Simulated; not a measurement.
# C₂H₆BN: single points with varied inputs, part 2 of 2

Gaussian basis; the settings change from run to run. The steps go on from the part before.

## 7. CCSD(T)/def2-SVP

Set apart from the defaults: correlated electrons set to all.

Input file in.yaml:

```yaml
crystal:
  periodic: [false, false, false]
  atoms:
    - {symbol: B, position_ang: [-0.405537, 1.640356, -0.774072]}
    - {symbol: N, position_ang: [0.080921, 0.661476, 0.092311]}
    - {symbol: C, position_ang: [-0.047555, -0.714162, -0.062083]}
    - {symbol: C, position_ang: [0.425337, -1.626914, 0.779221]}
    - {symbol: H, position_ang: [-0.995401, 1.293662, -1.754797]}
    - {symbol: H, position_ang: [-0.215155, 2.788398, -0.504631]}
    - {symbol: H, position_ang: [0.581463, 0.936430, 0.925673]}
    - {symbol: H, position_ang: [-0.586330, -0.997736, -0.960123]}
    - {symbol: H, position_ang: [0.965032, -1.353270, 1.679607]}
    - {symbol: H, position_ang: [0.280325, -2.679540, 0.581894]}
basis:
  gaussian: {orbitals: def2-SVP}
hamiltonian: {xc: {name: HF}}
correlation: {method: ccsd_t, electrons: all}
```

Command:

```sh
$ dft run in.yaml --threads 4 --pin off --events-out ev --progress --plain --max-ram 10444MiB
```

The log of the run, shortened:

```text
Functional definition: HF
  name "HF"
  cite "Fock, Z. Phys. 61, 126 (1930) doi:10.1007/BF01340294"
  parent pbe
[...]
886 factors; integrals over basis functions are off by at most 1.5e-3 eV
[...]
mean field -4306.39574566 eV, -158.2571246730 hartree, gradient 2.4e-6 eV, S^2 0.000000; 0 other end points of the search recorded, 0 dependent functions left out
reference -4306.39574566 eV, -158.2571246730 hartree; 15, 15 occupied and 71, 71 virtual orbitals, 886 factors
second order -14.49663570 eV of doubles, -0.00000000 eV of singles
cycle   1  -15.18312902 eV  change   -6.9e-1 eV  update   9.0e-2
[...]
cycle   9  -15.71101758 eV  change   -2.2e-6 eV  update   2.4e-5
perturbative correction -0.51612177 eV, -0.0189671250 hartree
Total energy: -4322.62288501 eV, -158.8534610449 hartree
```

Run time: 2.5 s. Hardware: 4 threads of AMD EPYC 7R43, shared host.

T1 0.012.

## 8. B3LYP5/cc-pVTZ

Options: density fitting with def2-universal-jkfit, high accuracy, the search for lower states set to full.

in.yaml, as its differences from that of step 7:

```diff
@@ -14,4 +14,6 @@
 basis:
-  gaussian: {orbitals: def2-SVP}
-hamiltonian: {xc: {name: HF}}
-correlation: {method: ccsd_t, electrons: all}
+  gaussian: {orbitals: cc-pVTZ, fitting: {mean_field: def2-universal-jkfit}}
+hamiltonian: {xc: {name: B3LYP5}}
+accuracy: high
+scf: {lower_state_search: full}
+output: {forces: true}
```

Same command.

The log of the run, shortened:

```text
Functional definition: B3LYP5
  name "B3LYP5"
  cite "Stephens, Devlin, Chabalowski & Frisch, J. Phys. Chem. 98, 11623 (1994) doi:10.1021/j100096a001"
  cite "Becke, Phys. Rev. A 38, 3098 (1988) doi:10.1103/PhysRevA.38.3098"
  cite "Lee, Yang & Parr, Phys. Rev. B 37, 785 (1988) doi:10.1103/PhysRevB.37.785"
  cite "Vosko, Wilk & Nusair, Can. J. Phys. 58, 1200 (1980) doi:10.1139/p80-159"
[...]
410 factors; integrals over basis functions are off by at most 9.7e-1 eV
[...]
mean field -4337.29115389 eV, -159.3925099838 hartree, gradient 5.2e-8 eV, S^2 0.000000; 0 other end points of the search recorded, 0 dependent functions left out
[...]
reference -4337.29119617 eV, -159.3925115377 hartree; 15, 15 occupied and 189, 189 virtual orbitals, 410 factors
Total energy: -4337.29119617 eV, -159.3925115377 hartree
Atom 0 at    -0.405537     1.640356    -0.774072 Å, force    -0.076327     0.206264    -0.138243 eV/Å
Atom 1 at     0.080921     0.661476     0.092311 Å, force     0.037553     0.175470     0.056207 eV/Å
Atom 2 at    -0.047555    -0.714162    -0.062083 Å, force    -0.075588    -0.246970    -0.116666 eV/Å
Atom 3 at     0.425337    -1.626914     0.779221 Å, force     0.045357    -0.138387     0.083240 eV/Å
Atom 4 at    -0.995401     1.293662    -1.754797 Å, force     0.056826     0.058944     0.092992 eV/Å
Atom 5 at    -0.215155     2.788398    -0.504631 Å, force    -0.027402    -0.105788    -0.041472 eV/Å
Atom 6 at     0.581463     0.936430     0.925673 Å, force     0.009982     0.015036     0.016048 eV/Å
Atom 7 at    -0.586330    -0.997736    -0.960123 Å, force     0.040515     0.010404     0.067778 eV/Å
Atom 8 at     0.965032    -1.353270     1.679607 Å, force    -0.028901    -0.029799    -0.048170 eV/Å
Atom 9 at     0.280325    -2.679540     0.581894 Å, force     0.017985     0.054825     0.028286 eV/Å
Dipole moment:     0.110211    -0.120177     0.191703 e Å
```

Wall time 2.2 s (4 threads of AMD EPYC 7R43, shared host).

Largest force 0.283 eV/Å, dipole 1.21 D.

## 9. HSE06/cc-pVTZ

This run has atoms shaken by 0.08 Å.

Input file in.yaml:

```yaml
crystal:
  periodic: [false, false, false]
  atoms:
    - {symbol: B, position_ang: [-0.454886, 1.786796, -0.822949]}
    - {symbol: N, position_ang: [-0.111932, 0.621432, 0.097427]}
    - {symbol: C, position_ang: [-0.074002, -0.677709, -0.003356]}
    - {symbol: C, position_ang: [0.475863, -1.687551, 0.725347]}
    - {symbol: H, position_ang: [-0.990137, 1.472294, -1.622435]}
    - {symbol: H, position_ang: [-0.089221, 2.861001, -0.589227]}
    - {symbol: H, position_ang: [0.514416, 0.857244, 0.880823]}
    - {symbol: H, position_ang: [-0.446032, -0.982810, -1.094157]}
    - {symbol: H, position_ang: [0.948508, -1.529344, 1.691885]}
    - {symbol: H, position_ang: [0.231876, -2.732033, 0.658270]}
basis:
  gaussian: {orbitals: cc-pVTZ}
hamiltonian: {xc: {name: HSE06}}
output: {forces: true}
```

Launched as before.

The log of the run, shortened:

```text
Functional definition: HSE06
  name "HSE06"
  cite "Heyd, Scuseria & Ernzerhof, J. Chem. Phys. 118, 8207 (2003) doi:10.1063/1.1564060"
  cite "Krukau, Vydrov, Izmaylov & Scuseria, J. Chem. Phys. 125, 224106 (2006) doi:10.1063/1.2404663"
  cite "Heyd & Scuseria, J. Chem. Phys. 120, 7274 (2004) doi:10.1063/1.1668634"
  cite "Ernzerhof & Perdew, J. Chem. Phys. 109, 3313 (1998) doi:10.1063/1.476928"
  cite "Perdew, Burke & Ernzerhof, Phys. Rev. Lett. 77, 3865 (1996) doi:10.1103/PhysRevLett.77.3865"
  parent pbe
[...]
  # The whole range is PBE's own exchange, as in plane waves. The composition of these papers is wPBEh.
[...]
1096 factors; their error is unknown
107 factors; integrals over basis functions are off by at most 4.5e-7 eV
[...]
Atom 0 at    -0.454886     1.786796    -0.822949 Å, force     3.683610    -2.052201     6.533615 eV/Å
Atom 1 at    -0.111932     0.621432     0.097427 Å, force     1.802492     5.971365     0.915502 eV/Å
Atom 2 at    -0.074002    -0.677709    -0.003356 Å, force    -0.928229    -5.468658    -4.445422 eV/Å
Atom 3 at     0.475863    -1.687551     0.725347 Å, force    -0.607173     1.485485     0.962319 eV/Å
Atom 4 at    -0.990137     1.472294    -1.622435 Å, force    -3.684506    -1.731451    -5.627285 eV/Å
Atom 5 at    -0.089221     2.861001    -0.589227 Å, force     0.214662     0.615534     0.450218 eV/Å
Atom 6 at     0.514416     0.857244     0.880823 Å, force    -0.693385     0.579302    -0.178769 eV/Å
Atom 7 at    -0.446032    -0.982810    -1.094157 Å, force     0.177611     0.176750     2.440647 eV/Å
Atom 8 at     0.948508    -1.529344     1.691885 Å, force     0.069039     0.572436     0.038761 eV/Å
Atom 9 at     0.231876    -2.732033     0.658270 Å, force    -0.034121    -0.148563    -1.089586 eV/Å
Dipole moment:     0.061353     0.116549     0.085380 e Å
```

It took 1.9 s on 4 threads of AMD EPYC 7R43, shared host.

Largest force 7.776 eV/Å, dipole 0.75 D.

## 10. r2SCAN0/cc-pVDZ

Options: density fitting with def2-universal-jkfit, a grid of angular degree 47, high accuracy.

Input file in.yaml:

```yaml
crystal:
  periodic: [false, false, false]
  atoms:
    - {symbol: B, position_ang: [-0.405537, 1.640356, -0.774072]}
    - {symbol: N, position_ang: [0.080921, 0.661476, 0.092311]}
    - {symbol: C, position_ang: [-0.047555, -0.714162, -0.062083]}
    - {symbol: C, position_ang: [0.425337, -1.626914, 0.779221]}
    - {symbol: H, position_ang: [-0.995401, 1.293662, -1.754797]}
    - {symbol: H, position_ang: [-0.215155, 2.788398, -0.504631]}
    - {symbol: H, position_ang: [0.581463, 0.936430, 0.925673]}
    - {symbol: H, position_ang: [-0.586330, -0.997736, -0.960123]}
    - {symbol: H, position_ang: [0.965032, -1.353270, 1.679607]}
    - {symbol: H, position_ang: [0.280325, -2.679540, 0.581894]}
basis:
  gaussian: {orbitals: cc-pVDZ, fitting: {mean_field: def2-universal-jkfit}, final_grid: {core_spheres: 20, valence_spheres: 16, degree: 47}}
hamiltonian: {xc: {name: r2SCAN0}}
accuracy: high
output: {forces: true}
```

Launched as before.

The log of the run, shortened:

```text
Functional definition: r2SCAN0
  name "r2SCAN0"
  cite "Bursch, Neugebauer, Ehlert & Grimme, J. Chem. Phys. 156, 134105 (2022) doi:10.1063/5.0086040"
  cite "Furness, Kaplan, Ning, Perdew & Sun, J. Phys. Chem. Lett. 11, 8208 (2020) doi:10.1021/acs.jpclett.0c02405"
  cite "Furness, Kaplan, Ning, Perdew & Sun, J. Phys. Chem. Lett. 11, 9248 (2020) doi:10.1021/acs.jpclett.0c03077"
  parent r2scan
[...]
410 factors; integrals over basis functions are off by at most 2.6e-1 eV
[...]
mean field -4335.37204460 eV, -159.3219840185 hartree, gradient 4.7e-8 eV, S^2 0.000000; 0 other end points of the search recorded, 0 dependent functions left out
[...]
reference -4335.37204521 eV, -159.3219840409 hartree; 15, 15 occupied and 71, 71 virtual orbitals, 410 factors
Total energy: -4335.37204521 eV, -159.3219840409 hartree
Atom 0 at    -0.405537     1.640356    -0.774072 Å, force     0.031495    -0.059946     0.056029 eV/Å
Atom 1 at     0.080921     0.661476     0.092311 Å, force    -0.021480     0.025061    -0.036702 eV/Å
Atom 2 at    -0.047555    -0.714162    -0.062083 Å, force    -0.012596     0.146709    -0.028096 eV/Å
Atom 3 at     0.425337    -1.626914     0.779221 Å, force     0.050601    -0.074541     0.089171 eV/Å
Atom 4 at    -0.995401     1.293662    -1.754797 Å, force    -0.070137    -0.051381    -0.116495 eV/Å
Atom 5 at    -0.215155     2.788398    -0.504631 Å, force     0.027693     0.144886     0.040209 eV/Å
Atom 6 at     0.581463     0.936430     0.925673 Å, force     0.027718     0.000433     0.046721 eV/Å
Atom 7 at    -0.586330    -0.997736    -0.960123 Å, force    -0.083351    -0.027509    -0.139936 eV/Å
Atom 8 at     0.965032    -1.353270     1.679607 Å, force     0.084319     0.062057     0.139111 eV/Å
Atom 9 at     0.280325    -2.679540     0.581894 Å, force    -0.034262    -0.165768    -0.050012 eV/Å
Dipole moment:     0.110552    -0.112257     0.191910 e Å
```

Run time: 1.1 s. Hardware: 4 threads of AMD EPYC 7R43, shared host.

Largest force 0.177 eV/Å, dipole 1.19 D.

## 11. The runs in one table

```
           level  charge  multiplicity               geometry  functions  energy (eV)   time
   LC-wPBE/6-31G       0             1                 shaken         48    -4329.322  1.3 s
  PBE/def2-mTZVP       1             2                relaxed         94    -4324.381  1.6 s
    PBEsol/6-31G      -1             2  relaxed, point charge         48    -4313.191  1.3 s
   SVWN5/pcseg-2       1             2                relaxed        204    -4290.166  1.5 s
     PBE/cc-pVTZ       0             1                 shaken        204    -4326.757    3 s
CCSD(T)/def2-SVP       0             1                relaxed         86    -4322.623  2.5 s
  B3LYP5/cc-pVTZ       0             1                relaxed        204    -4337.291  2.2 s
   HSE06/cc-pVTZ       0             1                 shaken        204    -4332.419  1.9 s
 r2SCAN0/cc-pVDZ       0             1                relaxed         86    -4335.372  1.1 s
```

## 12. What came out

This closing draws on all 2 parts.

| quantity | value |
| --- | --- |
| runs | 9 |
| quickest | r2SCAN0/cc-pVDZ, 1.1 s |
| slowest | PBE/cc-pVTZ, 3 s |
| spread of total energies, same state and geometry | 14.7 eV |
| dipole, same state and geometry | 1.19 to 1.21 D |

PBE/cc-pVTZ took 3 times as long as r2SCAN0/cc-pVDZ. The jobs differ in tasks and options as well as level. The totals spread over 15 eV; they can't be compared across methods or bases. At the PBE0-D4/def2-TZVP geometry and in the same state, runs without warnings or point charges leave forces up to 0.28 eV/Å (B3LYP5/cc-pVTZ), against 29.5 eV/Å where the atoms were moved.
